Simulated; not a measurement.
# Pd4S: a trial structure relaxed, part 2 of 2

Where does Pd4S go from the start given, structure listed in a database for this formula (P-42_1c, No. 114)?

DFT r2SCAN, scalar-relativistic, plane waves, PAW.

### Step 3. Relaxing cell and atoms

File input.yaml:

```yaml
crystal:
  lattice:
    - [5.15464127, 0.0, 0.0]
    - [0.0, 5.15464127, 0.0]
    - [0.0, 0.0, 5.62810205]
  atoms:
    - { symbol: Pd, position: [0.76813266, 0.35236268, 0.84217422] }
    - { symbol: Pd, position: [0.85236268, 0.26813266, 0.34217422] }
    - { symbol: Pd, position: [0.14763732, 0.73186734, 0.34217422] }
    - { symbol: Pd, position: [0.64763732, 0.76813266, 0.15782578] }
    - { symbol: Pd, position: [0.26813266, 0.14763732, 0.65782578] }
    - { symbol: Pd, position: [0.73186734, 0.85236268, 0.65782578] }
    - { symbol: Pd, position: [0.23186734, 0.64763732, 0.84217422] }
    - { symbol: Pd, position: [0.35236268, 0.23186734, 0.15782578] }
    - { symbol: S, position: [0.5, 0.5, 0.5] }
    - { symbol: S, position: [0.0, 0.0, 0.0] }
basis:
  ecutwfc: 500
kpoints:
  mp_grid: { grid: [8, 8, 8] }
hamiltonian:
  xc: r2scan
scf:
  occupations: { method: gaussian, width: 0.1 }
output:
  forces: true
  stress: true
  eigenvalues: true
relax:
  adjacent_minimum: "off"
  f_tol: 0.01
  max_steps: 80
  cell: { stress_tol: 0.05 }
```

On the command line:

```sh
> dft run input.yaml --threads 4 --pin off --max-ram 10240MiB --backend cpu --events-out ev --progress --plain --runs-dir out
```

The log of the run:

```text
Warning: RAYON_NUM_THREADS=4 ignored (pool sized by the plan → 4); use --threads N
Engine: dft, aarch64-unknown-linux-gnu
Pseudopotentials: kind: paw
Pseudopotential: Pd, paw, valence charge 18, recommended cutoff 500 eV (meta_gga), Pd.paw
Pseudopotential: S, paw, valence charge 6, recommended cutoff 500 eV (meta_gga), S.paw
Functional definition: r2SCAN
  parameter k0 = 0.174
  parameter k1 = 0.065
  parameter a1 = 4.9479
  exchange = r2scan_x(k0 = k0, k1 = k1, a1 = a1)
  correlation = r2scan_c
Crystal: 10 atoms, lattice volume = 149.541 Å³
Basis set: ecut = 500 eV, 3801 PW (Γ), exchange–correlation on 160×160×180 points (64 copies of the dense FFT grid, shifted against one another)
Bands: 94, of which v1, the nominal top of the filled ones, is band 78 counted from 1 (77 counted from 0)
Symmetry: 8 space group operations
Space group: P-421c (ITA 114), of the structure as read, at distance tolerance 5.3e-5 Å
k-points: 75 of 512 (time reversal used)
Non-local potential: Pd, projectors of the file, l = 0: 2, l = 1: 2, l = 2: 2, l = 3: 1
Non-local potential: S, projectors of the file, l = 0: 2, l = 1: 2, l = 2: 2
PAW form: soft (Blöchl's): semilocal exchange-correlation on the pseudo side does not see the compensation charge
PAW frozen core: Pd, regenerated for the run's functional (the file was generated under x = pbe(κ = 0.804, μ = 0.2195149727645171), c = pbe(β = 0.06672455060314922))
PAW frozen core: S, regenerated for the run's functional (the file was generated under x = pbe(κ = 0.804, μ = 0.2195149727645171), c = pbe(β = 0.06672455060314922))
PAW one-centre angular grid: Pd, 590 points (default); XC on 160 Gauss nodes
PAW one-centre angular grid: S, 302 points (default); XC on 160 Gauss nodes
Initial density: superposition of atomic densities (neutral atoms: chi_scale 0, normalization atom), corrected by the library's trained network
Initial wavefunctions: pseudopotential atomic-orbital guess
Functional: x = r2scan, c = r2scan; τ floored in thin density (d = 2e-4 eV/Å³)
SCF iter   1: F=—  HF=-57699.767300 eV  |F-HF|=—  |Δ(HF+E_count)|=         —  Δρ=1.68e-2  dr2=3.19e-1  dr2_τ=7.65e-2  ethr=1.77e-3  ⟨swp⟩=5.7  Hψ=26544  notcnv=0  defer=174
preconditioner: auto → Kerker (q_TF=auto, 2.748 Å⁻¹)  [metal: Δε(μ)=0.012 eV  Ē_g=8.998 eV  σ=0.100 eV  W_gap=0.07  n_scr=56 (ndim 8)  ℏωp=29.1 eV  f_vac=0.000  D(μ)=5.29/eV (n_scr^D=32)]
SCF iter   2: F=—  HF=-57699.824536 eV  |F-HF|=—  |Δ(HF+E_count)|=   5.72e-2  Δρ=7.79e-3  dr2=3.21e-2  dr2_τ=6.74e-3  ethr=2.04e-4  ⟨swp⟩=2.3  Hψ=11013  notcnv=0  defer=328
SCF iter   3: F=—  HF=-57699.830056 eV  |F-HF|=—  |Δ(HF+E_count)|=   5.52e-3  Δρ=3.32e-3  dr2=1.07e-2  dr2_τ=6.09e-4  ethr=2.06e-5  ⟨swp⟩=2.9  Hψ=11985  notcnv=0  defer=328
SCF iter   4: F=—  HF=-57699.830199 eV  |F-HF|=—  |Δ(HF+E_count)|=   1.43e-4  Δρ=7.65e-4  dr2=1.04e-3  dr2_τ=2.33e-5  ethr=6.84e-6  ⟨swp⟩=2.3  Hψ=9873  notcnv=0  defer=328
SCF iter   5: F=—  HF=-57699.830467 eV  |F-HF|=—  |Δ(HF+E_count)|=   2.68e-4  Δρ=1.91e-4  dr2=4.45e-5  dr2_τ=2.77e-6  ethr=6.67e-7  ⟨swp⟩=2.0  Hψ=9874  notcnv=0  defer=328
SCF iter   6: F=—  HF=-57699.830269 eV  |F-HF|=—  |Δ(HF+E_count)|=   1.98e-4  Δρ=4.32e-5  dr2=2.75e-6  dr2_τ=1.06e-7  ethr=2.85e-8  ⟨swp⟩=2.0  Hψ=9873  notcnv=0  defer=328
SCF iter   7: F=—  HF=-57699.830272 eV  |F-HF|=—  |Δ(HF+E_count)|=   2.22e-6  Δρ=1.18e-5  dr2=2.83e-7  dr2_τ=7.66e-9  ethr=1.76e-9  ⟨swp⟩=2.0  Hψ=9834  notcnv=0  defer=328
SCF iter   8: F=-57699.830272 eV  HF=-57699.830272 eV  |F-HF|=1.43e-8  |Δ(HF+E_count)|=   1.73e-7  Δρ=3.44e-6  dr2=1.62e-8  dr2_τ=6.18e-10  ethr=6.41e-11  ⟨swp⟩=9.0  Hψ=29244  notcnv=0
SCF 1 converged in 8 iterations: F = -57699.830272 eV  dr2 = 1.62e-8
relax step   1: F+E_penalty+E_count = -57699.83027191 eV  Δ(F+E_penalty+E_count) = +0.000e0 eV  max|allowed force component| = 2.377e-2 eV/Å  Δτ_max = 0.0000 Å  P = -0.674 GPa  Ω = 149.541 Å³  (8 SCF iters, dr2 threshold 1.00e-7 eV, accepted)
Crystal: 10 atoms, lattice volume = 148.811 Å³
Basis set: ecut = 500 eV, 3769 PW (Γ), exchange–correlation on 160×160×180 points (64 copies of the dense FFT grid, shifted against one another)
Initial density: handed on by an earlier stage of this run
Initial wavefunctions: those handed on with the density
iter 1 solved again at ethr=7.62e-7 eV; its pass at ethr=3.10e-3 eV (dr2=1.19e-3 eV) is discarded
SCF iter   1: F=—  HF=-57699.822819 eV  |F-HF|=—  |Δ(HF+E_count)|=         —  Δρ=1.01e-3  dr2=1.33e-3  dr2_τ=1.02e-2  ethr=7.62e-7  ⟨swp⟩=2.2  Hψ=27332  notcnv=0
preconditioner: auto → Kerker (q_TF=auto, 2.750 Å⁻¹)  [metal: Δε(μ)=0.010 eV  Ē_g=8.987 eV  σ=0.100 eV  W_gap=0.05  n_scr=56 (ndim 8)  ℏωp=29.2 eV  f_vac=0.000  D(μ)=5.47/eV (n_scr^D=40)]
SCF iter   2: F=—  HF=-57699.832989 eV  |F-HF|=—  |Δ(HF+E_count)|=   1.02e-2  Δρ=4.81e-4  dr2=2.00e-4  dr2_τ=4.36e-5  ethr=7.62e-7  ⟨swp⟩=2.0  Hψ=12786  notcnv=0
SCF iter   3: F=—  HF=-57699.832826 eV  |F-HF|=—  |Δ(HF+E_count)|=   1.63e-4  Δρ=2.72e-4  dr2=6.54e-5  dr2_τ=4.55e-6  ethr=1.28e-7  ⟨swp⟩=2.5  Hψ=10376  notcnv=0
SCF iter   4: F=—  HF=-57699.832835 eV  |F-HF|=—  |Δ(HF+E_count)|=   8.67e-6  Δρ=5.42e-5  dr2=3.88e-6  dr2_τ=4.75e-7  ethr=4.19e-8  ⟨swp⟩=2.0  Hψ=10595  notcnv=0
SCF iter   5: F=-57699.832835 eV  HF=-57699.832835 eV  |F-HF|=2.62e-7  |Δ(HF+E_count)|=   2.36e-7  Δρ=2.00e-5  dr2=6.45e-7  dr2_τ=2.36e-8  ethr=6.41e-10  ⟨swp⟩=5.2  Hψ=26417  notcnv=0
SCF 2 converged in 5 iterations: F = -57699.832835 eV  dr2 = 6.45e-7
relax step   2: F+E_penalty+E_count = -57699.83283455 eV  Δ(F+E_penalty+E_count) = -2.563e-3 eV  max|allowed force component| = 1.085e-2 eV/Å  Δτ_max = 0.0025 Å  P = +0.136 GPa  Ω = 148.811 Å³  energy of the carried Pulay correction = +1.088e-3 eV  (5 SCF iters, dr2 threshold 1.00e-6 eV, accepted)
Crystal: 10 atoms, lattice volume = 148.962 Å³
Basis set: ecut = 500 eV, 3785 PW (Γ), exchange–correlation on 160×160×180 points (64 copies of the dense FFT grid, shifted against one another)
iter 1 solved again at ethr=5.30e-8 eV; its pass at ethr=3.10e-3 eV (dr2=8.27e-5 eV) is discarded
SCF iter   1: F=—  HF=-57699.830622 eV  |F-HF|=—  |Δ(HF+E_count)|=         —  Δρ=3.43e-4  dr2=9.07e-5  dr2_τ=3.37e-3  ethr=5.30e-8  ⟨swp⟩=2.3  Hψ=25945  notcnv=0
preconditioner: auto → Kerker (q_TF=auto, 2.749 Å⁻¹)  [metal: Δε(μ)=0.011 eV  Ē_g=8.983 eV  σ=0.100 eV  W_gap=0.06  n_scr=56 (ndim 8)  ℏωp=29.2 eV  f_vac=0.000  D(μ)=5.46/eV (n_scr^D=40)]
SCF iter   2: F=—  HF=-57699.832944 eV  |F-HF|=—  |Δ(HF+E_count)|=   2.32e-3  Δρ=2.20e-4  dr2=4.79e-5  dr2_τ=3.56e-6  ethr=5.30e-8  ⟨swp⟩=2.0  Hψ=12946  notcnv=0
SCF iter   3: F=—  HF=-57699.832793 eV  |F-HF|=—  |Δ(HF+E_count)|=   1.51e-4  Δρ=1.41e-4  dr2=2.00e-5  dr2_τ=1.09e-6  ethr=3.07e-8  ⟨swp⟩=1.0  Hψ=7051  notcnv=0
SCF iter   4: F=—  HF=-57699.832794 eV  |F-HF|=—  |Δ(HF+E_count)|=   9.28e-7  Δρ=1.72e-5  dr2=2.49e-7  dr2_τ=2.45e-7  ethr=1.28e-8  ⟨swp⟩=2.0  Hψ=9915  notcnv=0
SCF iter   5: F=—  HF=-57699.832794 eV  |F-HF|=—  |Δ(HF+E_count)|=   2.27e-7  Δρ=7.51e-6  dr2=6.38e-8  dr2_τ=4.88e-9  ethr=3.35e-11  ⟨swp⟩=4.9  Hψ=25054  notcnv=0
SCF iter   6: F=-57699.832794 eV  HF=-57699.832794 eV  |F-HF|=6.69e-10  |Δ(HF+E_count)|=   5.31e-8  Δρ=2.54e-6  dr2=9.96e-9  dr2_τ=3.34e-10  ethr=3.35e-11  ⟨swp⟩=4.3  Hψ=20629  notcnv=0
SCF 3 converged in 6 iterations: F = -57699.832794 eV  dr2 = 9.96e-9
relax step   3: F+E_penalty+E_count = -57699.83279380 eV  Δ(F+E_penalty+E_count) = +4.075e-5 eV  max|allowed force component| = 4.942e-3 eV/Å  Δτ_max = 0.0019 Å  P = -0.000 GPa  Ω = 148.962 Å³  energy of the carried Pulay correction = +8.622e-4 eV  (6 SCF iters, dr2 threshold 5.23e-8 eV, accepted)
Initial wavefunctions: pseudopotential atomic-orbital guess (no wavefunctions were taken with the density)
iter 1 solved again at ethr=2.09e-7 eV; its pass at ethr=3.10e-3 eV (dr2=3.27e-4 eV) is discarded
SCF iter   1: F=—  HF=-57699.832072 eV  |F-HF|=—  |Δ(HF+E_count)|=         —  Δρ=2.05e-5  dr2=8.88e-8  dr2_τ=5.72e-7  ethr=2.09e-7  ⟨swp⟩=3.0  Hψ=44538  notcnv=0
eigensolver tolerance schedule: the retry pair's looser diagonalisation over-reported the residual by 3675.23 of it (diagonalisation noise at 0.33 of the residual, at the tolerance the schedule requests for it); recorded, not acted on — ethr = c·dr2/N_el stays at c = 1.0e-1
SCF iter   2: F=—  HF=-57699.831923 eV  |F-HF|=—  |Δ(HF+E_count)|=   1.49e-4  Δρ=1.09e-5  dr2=3.22e-8  dr2_τ=2.66e-8  ethr=5.69e-11  ⟨swp⟩=2.4  Hψ=13052  notcnv=0
SCF iter   3: F=—  HF=-57699.831923 eV  |F-HF|=—  |Δ(HF+E_count)|=   3.78e-8  Δρ=1.85e-6  dr2=2.90e-9  dr2_τ=1.25e-9  ethr=2.07e-11  ⟨swp⟩=2.0  Hψ=10315  notcnv=0
SCF iter   4: F=—  HF=-57699.831923 eV  |F-HF|=—  |Δ(HF+E_count)|=   1.34e-9  Δρ=5.49e-7  dr2=5.27e-10  dr2_τ=2.68e-11  ethr=1.86e-12  ⟨swp⟩=2.6  Hψ=12828  notcnv=0
SCF iter   5: F=-57699.831923 eV  HF=-57699.831923 eV  |F-HF|=2.18e-11  |Δ(HF+E_count)|=  2.33e-10  Δρ=1.73e-7  dr2=2.99e-11  dr2_τ=7.26e-12  ethr=1.00e-12  ⟨swp⟩=4.7  Hψ=24177  notcnv=0
SCF 4 converged in 5 iterations: F = -57699.831923 eV  dr2 = 2.99e-11
relax step   4: F+E_penalty+E_count = -57699.83192259 eV  Δ(F+E_penalty+E_count) = +8.712e-4 eV  max|allowed force component| = 4.913e-3 eV/Å  Δτ_max = 0.0000 Å  P = -0.004 GPa  Ω = 148.962 Å³  stress off target by 5.42e-3 GPa  SCF on the basis re-selected at this cell (its energy is not comparable with the rows above)  (5 SCF iters)
basis re-selected at this cell: Δ(F+E_penalty+E_count) = +8.712e-4 eV, ΔP = -0.003 GPa vs the last step (what re-selecting the basis moved, of the pressure what is left beyond the Pulay correction that the steps carried, after the strain that the cell walked since its last selection, with what the two solves' SCF thresholds leave and, on support functions, any second-order correction that the steps lacked; it is no measure of the basis error at this ecutwfc). This SCF's stress stands 5.42e-3 GPa from its target on what of the cell is left free (relax.cell.stress_tol is 5.00e-2 GPa) and its largest allowed force component is 4.91e-3 eV/Å (relax.f_tol is 1.00e-2 eV/Å): within both
SCF converged after 5 iterations
Free energy (F): -57699.831923 eV
Harris-Foulkes:  -57699.831923 eV  (|F-HF|=2.18e-11)
Internal energy: -57699.804598 eV  (E = F + TS)
E sigma→0 (E₀):  -57699.818260 eV
Entropy (-TS):   -0.027325 eV (-2.732 meV/atom)
Fermi energy:    17.813330 eV
--- Per-component energies (eV) ---
  E_band       = -1405.453511
  E_kinetic    = 4348.821845
  E_local      = -15749.047570  (includes V_loc(G=0)·N_el)
  E_nonlocal   = 1804.943162
  E_hartree    = 6447.953472
  E_xc         = -1466.722470
  E_vxc        = -2050.260694  (∫ρ·V_xc dr)
  E_paw        = -31402.175174  (= ΣΔE_a)
  E_vpaw       = -2801.360689  (= ΣTr[D̂ρ^β])
  E_aug_tail   = 0.000867  (compensation charges beyond the density's cutoff)
  E_vtau       = 145.542348  (kinetic-family band-sum trace: ∫τ·v_τ [+ j·A + Jᵃ·Aᵃ] dr)
  E_ewald      = -21679.742504
  E_core_change = -3.836226  (= ΣΔE_core)
  E_smearing   = -0.027325  (= −TS)
  E_closure    = 0.000000  (closes the sum)
  Σ components = -57699.831923   (vs F -57699.831923, Δ=0.00e0)
--- Forces (eV/Å), atoms counted from 1 ---
  atom   1  Pd     0.00188062    -0.00491339    -0.00026037
  atom   2  Pd    -0.00491339     0.00188062    -0.00026037
  atom   3  Pd     0.00491339    -0.00188062    -0.00026037
  atom   4  Pd     0.00491339     0.00188062     0.00026037
  atom   5  Pd     0.00188062     0.00491339     0.00026037
  atom   6  Pd    -0.00188062    -0.00491339     0.00026037
  atom   7  Pd    -0.00188062     0.00491339    -0.00026037
  atom   8  Pd    -0.00491339    -0.00188062     0.00026037
  atom   9  S     -0.00000000    -0.00000000     0.00000000
  atom  10  S     -0.00000000     0.00000000     0.00000000
  max |Σ_I F_I| component: 1.91e-17 eV/Å
--- Stress (GPa, compression-positive) ---
       -0.005424       0.000000       0.000000
        0.000000      -0.005424      -0.000000
        0.000000      -0.000000      -0.000297
  P = ⅓ Tr σ = -0.0037 GPa (-0.037 kbar)
--- Band table (eV; the first three rows and the last of 75) ---
  k-point 0: bands = ["-68.6706", "-68.6472", "-68.6467", "-68.6467", "-68.6357", "-68.6342", "-68.6318", "-68.6318", "-33.8965", "-33.8571", "-33.8451", "-33.8451", "-33.7947", "-33.7789", "-33.7789", "-33.7391", "-33.5966", "-33.5657", "-33.5541", "-33.5541", "-33.5057", "-33.4864", "-33.4775", "-33.4300", "-33.4300", "-33.4097", "-33.3980", "-33.3836", "-33.3767", "-33.3767", "-33.3564", "-33.3564", "1.7349", "2.5692", "10.1495", "10.1495", "10.1960", "11.0341", "11.7110", "11.7110", "12.4325", "13.4521", "13.5541", "13.6068", "13.6334", "13.6334", "14.1345", "14.1744", "14.2218", "14.2218", "14.5558", "14.6796", "14.6796", "14.7354", "14.7858", "15.1069", "15.1069", "15.1274", "15.1596", "15.3725", "15.4078", "15.5192", "15.5192", "15.6627", "15.9905", "16.0380", "16.0380", "16.0536", "16.5335", "16.5335", "16.7986", "17.0917", "17.0917", "17.3188", "17.3277", "17.3427", "17.9545", "17.9545", "18.2086", "18.5413", "18.9523", "19.0290", "19.0290", "23.8616", "23.8616", "24.4751", "24.4757", "24.6007", "24.8024", "24.8024", "25.2841", "26.1557", "26.1724", "26.1724"]
  k-point 1: bands = ["-68.6699", "-68.6485", "-68.6464", "-68.6464", "-68.6352", "-68.6341", "-68.6321", "-68.6321", "-33.8952", "-33.8588", "-33.8446", "-33.8446", "-33.7921", "-33.7788", "-33.7788", "-33.7405", "-33.5912", "-33.5646", "-33.5507", "-33.5507", "-33.5128", "-33.4811", "-33.4794", "-33.4350", "-33.4350", "-33.4090", "-33.4001", "-33.3862", "-33.3753", "-33.3753", "-33.3569", "-33.3569", "1.7648", "2.5350", "10.1952", "10.1952", "10.2367", "10.9854", "11.6472", "11.6472", "12.5347", "13.4858", "13.4950", "13.6070", "13.6070", "13.7254", "14.0627", "14.1514", "14.2642", "14.2642", "14.5082", "14.7287", "14.7287", "14.7499", "14.7807", "15.0142", "15.0680", "15.0680", "15.1630", "15.3388", "15.4342", "15.5327", "15.5327", "15.6705", "15.9610", "16.0416", "16.0511", "16.0511", "16.5611", "16.5611", "16.7467", "16.9232", "17.1091", "17.1091", "17.2940", "17.3586", "17.8524", "17.8524", "18.6768", "18.7483", "18.9938", "18.9938", "19.1925", "23.6677", "23.6677", "23.7554", "24.0902", "24.5193", "24.9812", "24.9812", "26.0340", "26.2129", "26.2518", "26.2518"]
  k-point 2: bands = ["-68.6678", "-68.6518", "-68.6456", "-68.6456", "-68.6343", "-68.6338", "-68.6328", "-68.6328", "-33.8912", "-33.8635", "-33.8434", "-33.8434", "-33.7848", "-33.7785", "-33.7785", "-33.7448", "-33.5761", "-33.5611", "-33.5411", "-33.5411", "-33.5245", "-33.4916", "-33.4671", "-33.4479", "-33.4479", "-33.4080", "-33.4068", "-33.3915", "-33.3722", "-33.3722", "-33.3583", "-33.3583", "1.8506", "2.4391", "10.3235", "10.3235", "10.3460", "10.8789", "11.4780", "11.4780", "12.7755", "13.4712", "13.5653", "13.5693", "13.5693", "13.8847", "13.9325", "14.0613", "14.3039", "14.3039", "14.4374", "14.6752", "14.7846", "14.9047", "14.9047", "14.9190", "14.9680", "14.9680", "15.1026", "15.2467", "15.3496", "15.5698", "15.5698", "15.6809", "15.9373", "16.0430", "16.0965", "16.0965", "16.5945", "16.5945", "16.6525", "16.6947", "17.1229", "17.1396", "17.1396", "17.2212", "17.6329", "17.6329", "18.8968", "18.8968", "19.1844", "19.6170", "19.6531", "22.7303", "23.4725", "23.4725", "23.4863", "24.6618", "24.8121", "24.8121", "26.2957", "26.4523", "26.8375", "26.9996"]
  k-point 74: bands = ["-68.6464", "-68.6464", "-68.6455", "-68.6455", "-68.6455", "-68.6455", "-68.6349", "-68.6349", "-33.8385", "-33.8385", "-33.8134", "-33.8134", "-33.8004", "-33.8004", "-33.8004", "-33.8004", "-33.5308", "-33.5308", "-33.5308", "-33.5308", "-33.5308", "-33.5308", "-33.4601", "-33.4601", "-33.4204", "-33.4204", "-33.4204", "-33.4204", "-33.3763", "-33.3763", "-33.3762", "-33.3762", "2.1924", "2.1924", "10.6373", "10.6373", "10.7871", "10.7871", "10.7871", "10.7871", "13.4974", "13.4974", "13.6870", "13.6870", "13.6870", "13.6870", "13.7506", "13.7506", "14.3100", "14.3100", "14.3100", "14.3100", "14.4240", "14.4240", "14.5957", "14.5957", "15.3145", "15.3145", "15.4897", "15.4897", "15.4897", "15.4897", "15.7759", "15.7759", "16.4229", "16.4229", "16.4229", "16.4229", "16.5170", "16.5170", "16.7122", "16.7122", "17.0651", "17.0651", "17.0651", "17.0651", "17.1727", "17.1727", "17.5874", "17.5874", "20.8662", "20.8662", "21.5723", "21.5723", "21.5723", "21.5723", "23.0422", "23.0422", "27.1432", "27.1432", "27.2514", "27.2514", "27.7596", "27.7596"]
--- Relaxed structure (3 steps of the walk, 3 accepted, 1 SCFs on fresh bases) ---
  F+E_penalty+E_count = -57699.83192259 eV   max|allowed force component| = 4.913e-3 eV/Å   (the final SCF, on the basis selected at the relaxed cell)
  cell:  # Å, volume = 148.9615 Å³
    - [5.1507970052654635, 0.0, 0.0]
    - [0.0, 5.1507970052654635, -1.8703346223726907e-34]
    - [0.0, -2.0421273898584442e-34, 5.614682891034044]
  atoms:
    - { symbol: Pd, position: [0.7677650933278873, 0.35182744424003054, 0.8422909454823115] }
    - { symbol: Pd, position: [0.8518274442400307, 0.26776509332788734, 0.3422909454823116] }
    - { symbol: Pd, position: [0.14817255575996946, 0.7322349066721128, 0.3422909454823116] }
    - { symbol: Pd, position: [0.6481725557599696, 0.7677650933278873, 0.1577090545176884] }
    - { symbol: Pd, position: [0.26776509332788734, 0.14817255575996946, 0.6577090545176885] }
    - { symbol: Pd, position: [0.7322349066721128, 0.8518274442400307, 0.6577090545176885] }
    - { symbol: Pd, position: [0.23223490667211275, 0.6481725557599696, 0.8422909454823115] }
    - { symbol: Pd, position: [0.35182744424003054, 0.23223490667211275, 0.1577090545176884] }
    - { symbol: S, position: [0.5, 0.5, 0.5] }
    - { symbol: S, position: [-8.413405439447797e-21, -1.1831351399223585e-20, 7.24454326306137e-71] }
```

It took 6.3 min on 4 threads of Arm Neoverse N1, shared host; peak memory 1.5 GiB.

Relaxation path:

```
step  energy from step 1 (eV/cell)  largest force component (eV/Å)  pressure (GPa)  volume (Å³)
   1                        0.0000                          0.0238           -0.67       149.54
   2                       -0.0026                          0.0109            0.14       148.81
   3                       -0.0025                          0.0049            0.00       148.96
   4                       -0.0017                          0.0049            0.00       148.96
```

Step 1 is the start. Step 4 repeats the geometry before it on a plane-wave basis chosen anew for that cell, so its energy need not be comparable with the rows above.

|  | before | after | change |
| --- | --- | --- | --- |
| a (Å) | 5.155 | 5.151 | -0.1 % |
| b (Å) | 5.155 | 5.151 | -0.1 % |
| c (Å) | 5.628 | 5.615 | -0.2 % |
| volume (Å³/atom) | 14.95 | 14.90 | -0.4 % |
| shortest distance (Å) | 2.349 | 2.345 | -0.2 % |
| space group (0.01 Å) | P-42_1c | P-42_1c | same |

Forces and stress were held to the start's 8 operations: a distortion of lower symmetry was not tested.

### Step 4. Results

This closing draws on all 2 parts. Changes of volume or cell count from the first structure of part 1.

Formation energies count from the elements, computed with the same settings in runs not shown here.

| quantity | value |
| --- | --- |
| cell | a = 5.151 Å, b = 5.151 Å, c = 5.615 Å, α = 90.00°, β = 90.00°, γ = 90.00° |
| space group | P-42_1c (No. 114) |
| volume | 14.90 Å³/atom |
| gap on the mesh | none (metal) |
| formation energy from the elements | -0.219 eV/atom |

The space group stayed P-42_1c, and from the first guess the volume went from 14.95 to 14.90 Å³/atom. With -0.22 eV/atom it lies under the elements, which doesn't yet make it stable against other compounds of them.
